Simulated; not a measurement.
# Si: energy landscapes, part 2 of 2

Aim: for Si, disturb the structure and relax it again and break the symmetry and see whether a relaxation comes back.

DFT r2SCAN, scalar-relativistic, plane waves, PAW. Earlier steps stand in the parts before.

**6. Zero of the scan**

input.yaml

```yaml
crystal:
  lattice:
    - [-2.6391948679, 0.0, 0.0]
    - [0.0, 4.5712196023, 0.0]
    - [1.319597434, -2.2856098012, -4.553157547]
  atoms:
    - { symbol: Si, position: [0.875, 0.2083333333, 0.75] }
    - { symbol: Si, position: [0.375, 0.7083333333, 0.75] }
    - { symbol: Si, position: [0.125, 0.7916666667, 0.25] }
    - { symbol: Si, position: [0.625, 0.2916666667, 0.25] }
basis:
  ecutwfc: 500
kpoints:
  mp_grid: { grid: [14, 14, 14] }
hamiltonian:
  xc: r2scan
scf:
  occupations: { method: gaussian, width: 0.15 }
output:
  forces: true
  stress: true
  eigenvalues: true
  write_density: true
  write_potential: true
  elf: true
  volumetric_format: npy
```

On the command line:

```bash
$ dft run input.yaml --threads 1 --pin off --max-ram 2560MiB --backend cpu --events-out ev --progress --plain --runs-dir out
```

The log of the run, cut to the lines that bear on the results:

```text
Warning: RAYON_NUM_THREADS=1 ignored (pool sized by the plan → 1); use --threads N
[...]
Pseudopotentials: kind: paw
Pseudopotential: Si, paw, valence charge 4, recommended cutoff 500 eV (meta_gga), Si.paw
Functional definition: r2SCAN
[...]
Crystal: 4 atoms, lattice volume = 54.931 Å³
Basis set: ecut = 500 eV, 1425 PW (Γ), exchange–correlation on 80×144×160 points (64 copies of the dense FFT grid, shifted against one another)
Bands: 12, of which v1, the nominal top of the filled ones, is band 8 counted from 1 (7 counted from 0)
Symmetry: 16 space group operations
Space group: P63/mmc (ITA 194), of the structure as read, at distance tolerance 3.8e-5 Å
k-points: 428 of 2744
[...]
SCF iter   1: F=—  HF=-2553.458028 eV  |F-HF|=—  |Δ(HF+E_count)|=         —  Δρ=7.39e-3  dr2=2.62e-2  dr2_τ=2.00e-2  ethr=1.77e-3  ⟨swp⟩=5.7  Hψ=34024  notcnv=0
[...]
SCF iter   6: F=-2553.505363 eV  HF=-2553.505363 eV  |F-HF|=4.47e-8  |Δ(HF+E_count)|=   1.00e-6  Δρ=6.08e-6  dr2=1.70e-8  dr2_τ=7.07e-11  ethr=6.25e-10  ⟨swp⟩=10.7  Hψ=41226  notcnv=0
[...]
SCF converged after 6 iterations
Free energy (F): -2553.505363 eV
[...]
E sigma→0 (E₀):  -2553.498185 eV
Entropy (-TS):   -0.014356 eV (-3.589 meV/atom)
Fermi energy:    11.548926 eV
[...]
--- Forces (eV/Å), atoms counted from 1 ---
  atom   1  Si    -0.00000000     0.00016303    -0.00000000
  atom   2  Si    -0.00000000     0.00016303    -0.00000000
  atom   3  Si     0.00000000    -0.00016303     0.00000000
  atom   4  Si     0.00000000    -0.00016303     0.00000000
[...]
--- Stress (GPa, compression-positive) ---
       -1.083548       0.000000      -0.000000
        0.000000      -0.168040       0.000000
       -0.000000       0.000000       0.350138
  P = ⅓ Tr σ = -0.3005 GPa (-3.005 kbar)
--- Band table (eV; the first three rows and the last of 428) ---
  k-point 0: bands = ["-4.3747", "2.4995", "3.4270", "4.3523", "4.3523", "5.0527", "5.0527", "17.4471", "17.4471", "17.6760", "17.6760", "18.5102"]
[...]
```

Run time: 29 s. Hardware: 1 thread of Intel Xeon Platinum 8488C (Sapphire Rapids), shared host; peak memory 0.72 GiB.

Density in a lattice plane of the grid's cell (edges 2.64 and 4.57 Å, at 0.250 of the third edge), which holds Si.

Ten even steps from ' ' (0.04 e/Å³) to '@' (0.40 e/Å³):
```
@@@@@@@@@@@@%%##******##%%@@
%%****##%%@@@@##****##%%@@@@
==::::--**@@@@%%####%%@@@@##
--    ..==%%@@@@%%##%%@@@@**
==....::++@@@@@@%%##%%@@@@##
##++==**%%@@@@%%######@@@@@@
@@%%%%@@@@@@%%##****##%%@@@@
@@@@@@@@@@%%%%##****####%%@@
%%######%%%%############%%%%
##******##%%%%@@@@@@@@%%%%##
##******##%%@@@@@@@@@@@@@@%%
##****##%%@@@@%%****##%%@@@@
%%####%%@@@@##==::..--**@@@@
@@%%##%%@@@@**::    ..==%%@@
@@%%##%%@@@@##==....::++@@@@
%%######@@@@@@##++==++%%@@@@
####**##%%@@@@@@%%%%@@@@@@%%
####**####%%@@@@@@@@@@@@%%%%
##########%%%%##############
@@@@@@@@%%%%####******##%%%%
```
Columns run along the first of these edges and rows up along the second, over one cell in 14 and 20 even steps from the bottom left corner. Atoms in the plane (fractional): Si at (0.13, 0.79), Si at (0.63, 0.29).

ELF in the same plane.

Ten even steps from ' ' (0.31) to '@' (0.71):
```
%%####%%%%%%**==::::--++##%%
==::::--++####**==--++####**
  ..::  ..++%%##**++**%%##--
  ++##::  ==%%@@####%%@@##::
  ::--  ..++@@@@%%##%%@@%%--
::    ..==%%@@@@####%%@@@@**
##++==**%%@@@@%%****##%%@@@@
%%####%%%%@@%%##****##%%%%@@
********######%%%%%%%%%%####
==----==++##%%@@@@@@@@@@%%**
==--::--++##%%%%######%%%%##
**==--++####**--::::::++####
##**++**%%##--  ..::  ..++%%
@@####%%@@**::  ++%%::  ==%%
@@%%##%%@@%%--  --==....++@@
@@####%%@@@@**::..  ..==%%@@
%%****##%%@@@@**++==++%%@@@@
##****##%%%%%%%%####%%%%%%%%
%%%%%%%%%%####****++****####
@@@@@@@@@@%%**==------++##%%
```
Columns run along the first of these edges and rows up along the second, over one cell in 14 and 20 even steps from the bottom left corner. Atoms in the plane (fractional): Si at (0.13, 0.79), Si at (0.63, 0.29).

Both are smooth fields of the valence electrons: close to the nuclei they are not physical.

The highest ELF values outside the cores: 0.71 beside Si, off the lines to its neighbours, 0.9 Å from Si; 0.69 in the shell around Si, 0.9 Å from Si.

The cell is repeated 2 times, 4 atoms in all. Reference values: F = -2553.5054 eV; pressure -0.30 GPa; largest force 0.000 eV/Å; gap on the mesh none (metal).

**7. The disturbance**

Cell sheared at random, sigma 0.01, atoms nudged by 0.01 Å. Displacements in the unstrained cell, with the mean shift removed:

```tsv
atom	ux (Å)	uy (Å)	uz (Å)
Si1	0.006	0.011	-0.008
Si2	-0.005	-0.007	0.013
Si3	0.012	0.005	-0.009
Si4	-0.012	-0.008	0.004
```

Strain (xx, yy, zz, yz, xz, xy; engineering shear): (-0.0039, 0.0059, -0.0021, -0.0232, -0.0063, 0.0204).

**8. The disturbed cell, one point**

input.yaml

```yaml
crystal:
  lattice:
    - [-2.628997837, -0.0268783409, 0.0083388864]
    - [0.0465546521, 4.5983672196, -0.0530379122]
    - [1.305607898, -2.2329160935, -4.5213596733]
  atoms:
    - { symbol: Si, position: [0.8736985176, 0.2115927121, 0.7518380985] }
    - { symbol: Si, position: [0.3756234569, 0.7052469631, 0.7471062107] }
    - { symbol: Si, position: [0.1215549018, 0.793718882, 0.2518830701] }
    - { symbol: Si, position: [0.6291231237, 0.2894414428, 0.2491726207] }
basis:
  ecutwfc: 500
kpoints:
  mp_grid: { grid: [14, 14, 14] }
hamiltonian:
  xc: r2scan
scf:
  occupations: { method: gaussian, width: 0.15 }
output:
  forces: true
  stress: true
  eigenvalues: true
```

On the command line:

```bash
$ dft run input.yaml --threads 1 --pin off --max-ram 2560MiB --backend cpu --events-out ev --progress --plain --runs-dir out
```

The log of the run:

```text
Warning: RAYON_NUM_THREADS=1 ignored (pool sized by the plan → 1); use --threads N
[... 9 set-up lines as earlier in the session ...]
Crystal: 4 atoms, lattice volume = 54.916 Å³
Basis set: ecut = 500 eV, 1405 PW (Γ), exchange–correlation on 80×144×160 points (64 copies of the dense FFT grid, shifted against one another)
Bands: 12, of which v1, the nominal top of the filled ones, is band 8 counted from 1 (7 counted from 0)
Symmetry: 1 space group operations
Space group: P1 (ITA 1), of the structure as read, at distance tolerance 3.8e-5 Å
k-points: 1376 of 2744 (time reversal used)
[... 7 set-up lines as earlier in the session ...]
SCF iter   1: F=—  HF=-2553.452465 eV  |F-HF|=—  |Δ(HF+E_count)|=         —  Δρ=7.32e-3  dr2=2.57e-2  dr2_τ=2.00e-2  ethr=1.77e-3  ⟨swp⟩=5.6  Hψ=109744  notcnv=0
preconditioner: auto → none  [metal: Δε(μ)=0.001 eV  Ē_g=9.110 eV  σ=0.150 eV  W_gap=0.00  n_scr=6 (ndim 8)  ℏωp=20.0 eV  f_vac=0.000  D(μ)=1.46/eV (n_scr^D=6)  sad-step TF]
SCF iter   2: F=—  HF=-2553.500547 eV  |F-HF|=—  |Δ(HF+E_count)|=   4.81e-2  Δρ=5.43e-3  dr2=1.41e-2  dr2_τ=1.93e-5  ethr=1.61e-4  ⟨swp⟩=2.0  Hψ=38860  notcnv=0  defer=25
SCF iter   3: F=—  HF=-2553.498851 eV  |F-HF|=—  |Δ(HF+E_count)|=   1.70e-3  Δρ=4.61e-4  dr2=8.64e-5  dr2_τ=9.37e-6  ethr=8.81e-5  ⟨swp⟩=2.6  Hψ=27872  notcnv=0  defer=25
SCF iter   4: F=—  HF=-2553.499081 eV  |F-HF|=—  |Δ(HF+E_count)|=   2.31e-4  Δρ=2.61e-4  dr2=2.62e-5  dr2_τ=4.03e-7  ethr=5.40e-7  ⟨swp⟩=2.0  Hψ=27338  notcnv=0  defer=25
SCF iter   5: F=—  HF=-2553.499165 eV  |F-HF|=—  |Δ(HF+E_count)|=   8.34e-5  Δρ=6.55e-5  dr2=7.72e-6  dr2_τ=3.59e-8  ethr=1.64e-7  ⟨swp⟩=2.0  Hψ=27441  notcnv=0  defer=25
SCF iter   6: F=—  HF=-2553.499164 eV  |F-HF|=—  |Δ(HF+E_count)|=   8.40e-7  Δρ=2.66e-5  dr2=6.89e-7  dr2_τ=4.27e-9  ethr=4.82e-8  ⟨swp⟩=2.0  Hψ=24934  notcnv=0  defer=26
SCF iter   7: F=-2553.499164 eV  HF=-2553.499164 eV  |F-HF|=3.80e-8  |Δ(HF+E_count)|=   3.16e-7  Δρ=9.85e-6  dr2=8.69e-8  dr2_τ=4.88e-10  ethr=6.25e-10  ⟨swp⟩=6.9  Hψ=91815  notcnv=0
SCF 1 converged in 7 iterations: F = -2553.499164 eV  dr2 = 8.69e-8
SCF converged after 7 iterations
Free energy (F): -2553.499164 eV
Harris-Foulkes:  -2553.499164 eV  (|F-HF|=3.80e-8)
Internal energy: -2553.482944 eV  (E = F + TS)
E sigma→0 (E₀):  -2553.491054 eV
Entropy (-TS):   -0.016220 eV (-4.055 meV/atom)
Fermi energy:    11.546667 eV
--- Per-component energies (eV) ---
  E_band       = 83.818381
  E_kinetic    = 168.486399
  E_local      = 22.103327  (includes V_loc(G=0)·N_el)
  E_nonlocal   = 96.232921
  E_hartree    = 1.395069
  E_xc         = -210.046515
  E_vxc        = -207.001523  (∫ρ·V_xc dr)
  E_paw        = -2075.815223  (= ΣΔE_a)
  E_vpaw       = -7.929265  (= ΣTr[D̂ρ^β])
  E_aug_tail   = 0.000020  (compensation charges beyond the density's cutoff)
  E_vtau       = 9.136078  (kinetic-family band-sum trace: ∫τ·v_τ [+ j·A + Jᵃ·Aᵃ] dr)
  E_ewald      = -555.533209
  E_core_change = -0.305732  (= ΣΔE_core)
  E_smearing   = -0.016220  (= −TS)
  E_closure    = -0.000000  (closes the sum)
  Σ components = -2553.499164   (vs F -2553.499164, Δ=0.00e0)
--- Forces (eV/Å), atoms counted from 1 ---
  atom   1  Si     0.00763197    -0.05463546    -0.00783142
  atom   2  Si     0.00152924     0.05792624    -0.02326932
  atom   3  Si    -0.00416578    -0.02728766     0.01191648
  atom   4  Si    -0.00499498     0.02399702     0.01918494
  max |Σ_I F_I| component: 6.74e-7 eV/Å
--- Stress (GPa, compression-positive) ---
       -0.714083      -0.514547       0.229760
       -0.514547      -0.085333       0.869368
        0.229760       0.869368       0.585311
  P = ⅓ Tr σ = -0.0714 GPa (-0.714 kbar)
--- Band table (eV; the first three rows and the last of 1376) ---
  k-point 0: bands = ["-4.3744", "2.5488", "3.4400", "4.1953", "4.3499", "4.8138", "5.1766", "17.2120", "17.6040", "17.6537", "18.1430", "18.3371"]
  k-point 1: bands = ["-4.3363", "1.9039", "3.8365", "4.1589", "4.3334", "4.9602", "5.5416", "16.4379", "17.2028", "17.3455", "18.1130", "18.6396"]
  k-point 2: bands = ["-4.2220", "1.0192", "3.4567", "3.9847", "5.2466", "5.5209", "6.1354", "15.2410", "16.1971", "16.8534", "18.6481", "18.7468"]
  k-point 1375: bands = ["2.8441", "3.2337", "4.2199", "4.2802", "4.8648", "5.0784", "9.4170", "9.8830", "10.2296", "11.4419", "15.3352", "17.3178"]
```

It took 2.9 min on 1 thread of Intel Xeon Platinum 8488C (Sapphire Rapids), shared host.

The SCF converged, but the job hit its time limit in the analysis after it, so its record is incomplete and it isn't used below.

**9. Outcome**

This closing draws on all 2 parts. 

```
                                                                           quantity                                        value
                  cost of the disturbance (test of stability by relaxation, step 3)                                10.2 meV/atom
end of the relaxation, from the reference (test of stability by relaxation, step 3)                              -260.7 meV/atom
                        final space group (test of stability by relaxation, step 3)  Cmmm (tolerance 0.05 Å; reference P6_3/mmc)
                            volume change (test of stability by relaxation, step 3)                                      +8.91 %
```

What this shows: Test of stability by relaxation, step 3: it ends 260.7 meV/atom below the reference in Cmmm: the more symmetric structure was not the lowest nearby. Symmetry broken, then relaxed, step 7: this part did not finish, so it gives no result.
